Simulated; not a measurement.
# Si on Mo (100), part 4 of 4

Aim: for Mo, prepare the clean (100) slab, then find where and how strongly Si adsorbs.

DFT PBE+D3(BJ), scalar-relativistic, plane waves, PAW. The steps go on from the part before.

## (6) Si at the hollow over Mo site

The input, input.yaml:

```yaml
crystal:
  lattice:
    - [3.1301988776, 0.0, 0.0]
    - [0.0, 3.1301988776, 0.0]
    - [0.0, 0.0, 25.2603977552]
  atoms:
    - { symbol: Mo, position: [0.5, 0.5, 0.3364950973] }
    - { symbol: Mo, position: [0.0, 0.0, 0.3984537194] }
    - { symbol: Mo, position: [0.5, 0.5, 0.4593858739] }
    - { symbol: Mo, position: [0.0, 0.0, 0.5238502764] }
    - { symbol: Mo, position: [0.5, 0.5, 0.5793854973] }
    - { symbol: Si, position: [0.0, 0.0, 0.6371834787] }
basis:
  ecutwfc: 420
kpoints:
  mp_grid: { grid: [9, 9, 1] }
hamiltonian:
  xc: pbe
  dispersion: d3bj
scf:
  occupations: { method: gaussian, width: 0.1 }
output:
  forces: true
  eigenvalues: true
relax:
  adjacent_minimum: "off"
  f_tol: 0.03
  max_steps: 70
  constraints: [{ sites: [0, 1] }]
efield:
  axis: 3
  dipole_correction: true
```

Started as:

```sh
> dft run input.yaml --threads 1 --pin off --max-ram 2560MiB --backend cpu --events-out ev --progress --plain --runs-dir out
```

What it wrote:

```text
[... 84 lines left out ...]
SCF 6 converged in 2 iterations: F = -25416.242488 eV  dr2 = 3.02e-8
relax step   6: F+E_penalty+E_count = -25416.24248781 eV  Δ(F+E_penalty+E_count) = -7.749e-8 eV  max|allowed force component| = 2.073e-2 eV/Å  Δτ_max = 0.0000 Å  (2 SCF iters, accepted)
SCF converged after 2 iterations
Free energy (F): -25416.242488 eV
Harris-Foulkes:  -25416.242488 eV  (|F-HF|=5.64e-9)
Internal energy: -25416.207145 eV  (E = F + TS)
E sigma→0 (E₀):  -25416.224816 eV
Entropy (-TS):   -0.035343 eV (-5.891 meV/atom)
Fermi energy:    4.665782 eV
Dipole field:    D = -0.012389 V/Å  (p = -0.016946 e·Å, saw-weighted, corrected)
Work function:   Φ+ = 4.3322 eV   Φ− = 4.0192 eV
Levels:          The Fermi level and band energies are counted from a zero that moves with the ramp; work functions are not
--- Per-component energies (eV) ---
  E_band       = -1413.861570
  E_kinetic    = 2245.992270
  E_local      = -99800.877458  (includes V_loc(G=0)·N_el)
  E_nonlocal   = 742.439569
  E_hartree    = 48655.939871
  E_xc         = -971.373760
  E_vxc        = -1189.951613  (∫ρ·V_xc dr)
  E_paw        = -16519.562680  (= ΣΔE_a)
  E_vpaw       = -722.958037  (= ΣTr[D̂ρ^β])
  E_aug_tail   = 0.000221  (compensation charges beyond the density's cutoff)
  E_efield     = 0.000105  (sawtooth field / dipole correction)
  E_vefield    = -0.399499  (∫n·V_field dr)
  E_ewald      = 40234.311918
  E_disp       = -3.077202  (pairwise vdW)
  E_smearing   = -0.035343  (= −TS)
  E_closure    = 0.000000  (closes the sum)
  Σ components = -25416.242488   (vs F -25416.242488, Δ=0.00e0)
--- Forces (eV/Å), atoms counted from 1 ---
  atom   1  Mo    -0.00000000     0.00000000     1.10196636
  atom   2  Mo     0.00000000     0.00000000    -1.07745843
  atom   3  Mo    -0.00000000     0.00000000    -0.02073445
  atom   4  Mo     0.00000000     0.00000000     0.01622783
  atom   5  Mo     0.00000000     0.00000000    -0.01857843
  atom   6  Si     0.00000000     0.00000000    -0.00148436
  max |Σ_I F_I| component: 6.15e-5 eV/Å
--- Band table (eV; the first three rows and the last of 15) ---
  k-point 0: bands = ["-56.5301", "-56.3593", "-56.1930", "-56.0988", "-55.9522", "-30.8215", "-30.7099", "-30.7099", "-30.6391", "-30.4446", "-30.4446", "-30.4038", "-30.1482", "-30.1482", "-30.1042", "-29.9310", "-29.9310", "-29.8559", "-29.7277", "-29.7277", "-5.3192", "-1.6958", "-0.4891", "-0.4383", "-0.0070", "0.4525", "0.5030", "1.1808", "2.0328", "3.3078", "3.3078", "3.5905", "3.5905", "3.6412", "3.8527", "4.2303", "4.2303", "4.4882", "4.6488", "5.4488", "5.4488", "5.6697", "5.7508", "6.4762", "6.7568"]
[... 3 lines left out ...]
--- Relaxed structure (6 steps of the walk, 6 accepted, 0 SCFs on fresh bases) ---
  F+E_penalty+E_count = -25416.24248781 eV   max|allowed force component| = 2.073e-2 eV/Å
  atoms:
    - { symbol: Mo, position: [0.5, 0.5, 0.3364950973] }
    - { symbol: Mo, position: [0.0, 0.0, 0.39845371939999996] }
    - { symbol: Mo, position: [0.5, 0.5, 0.45942888135733834] }
    - { symbol: Mo, position: [4.6145549045686206e-35, 0.0, 0.5221196140477457] }
    - { symbol: Mo, position: [0.5, 0.5, 0.5850182978777143] }
    - { symbol: Si, position: [1.8458219618274482e-34, 0.0, 0.6319238604838263] }
```

It took 98 s on 1 thread of Arm Neoverse V2, shared host; peak memory 0.47 GiB.

The relaxation lowered the energy by 0.223 eV over 6 steps; the largest move was 0.14 Å.

From the log: work function 4.33 eV (top face), 4.02 eV (bottom face); dipole along +c -0.017 e·Å per cell.

## (7) Si: energies by site

E_ads = E(slab + Si) − E(slab) − E(free Si), negative where bound. The free Si was computed alone in a box, spin-polarised where it has unpaired electrons: -631.253 eV. Places are fractions of a and b; there is one adsorbate per 9.8 Å². Heights count from the highest slab atom, and bonded means within 1.25 times the sum of covalent radii.

```tsv
start	ends at	E_ads (eV)	height (Å)	shortest contact (Å)	Δφ, top (eV)	Δ dipole (e·Å)
top (Mo) at (0.50, 0.50)	(0.50, 0.50), 1 bonded	-4.58	2.41	Si–Mo 2.41	+1.14	-0.066
bridge (Mo-Mo) at (0.00, 0.50)	(0.00, 0.50), 2 bonded	-5.28	1.98	Si–Mo 2.52	+1.13	-0.063
hollow over Mo at (0.00, 0.00)	(0.00, 0.00), 5 bonded	-6.49	1.18	Si–Mo 2.51	+0.40	-0.023
```

## (8) What came out

This closing draws on all 4 parts.

| quantity | value |
| --- | --- |
| clean slab: work function | 3.93 eV (top face), 4.05 eV (bottom face) |
| clean slab: dipole along +c | 0.006 e·Å per cell |
| Si: lowest end | E_ads -6.49 eV, from the hollow over Mo start, 5 bonded, 1.18 Å high |

The strongest binding of Si is 6.49 eV, a strong chemical bond when counted from the free atom, not from the element's molecule or solid; the ends span 1.92 eV. It raises the work function by 0.40 eV, as a dipole layer with its negative end outwards does. The slab runs have no spin polarisation, while the free adsorbate has its spin; a moment that survived on the surface would lower E_ads. A start on a symmetric site keeps its symmetry, so an end may be a saddle point and not a minimum.
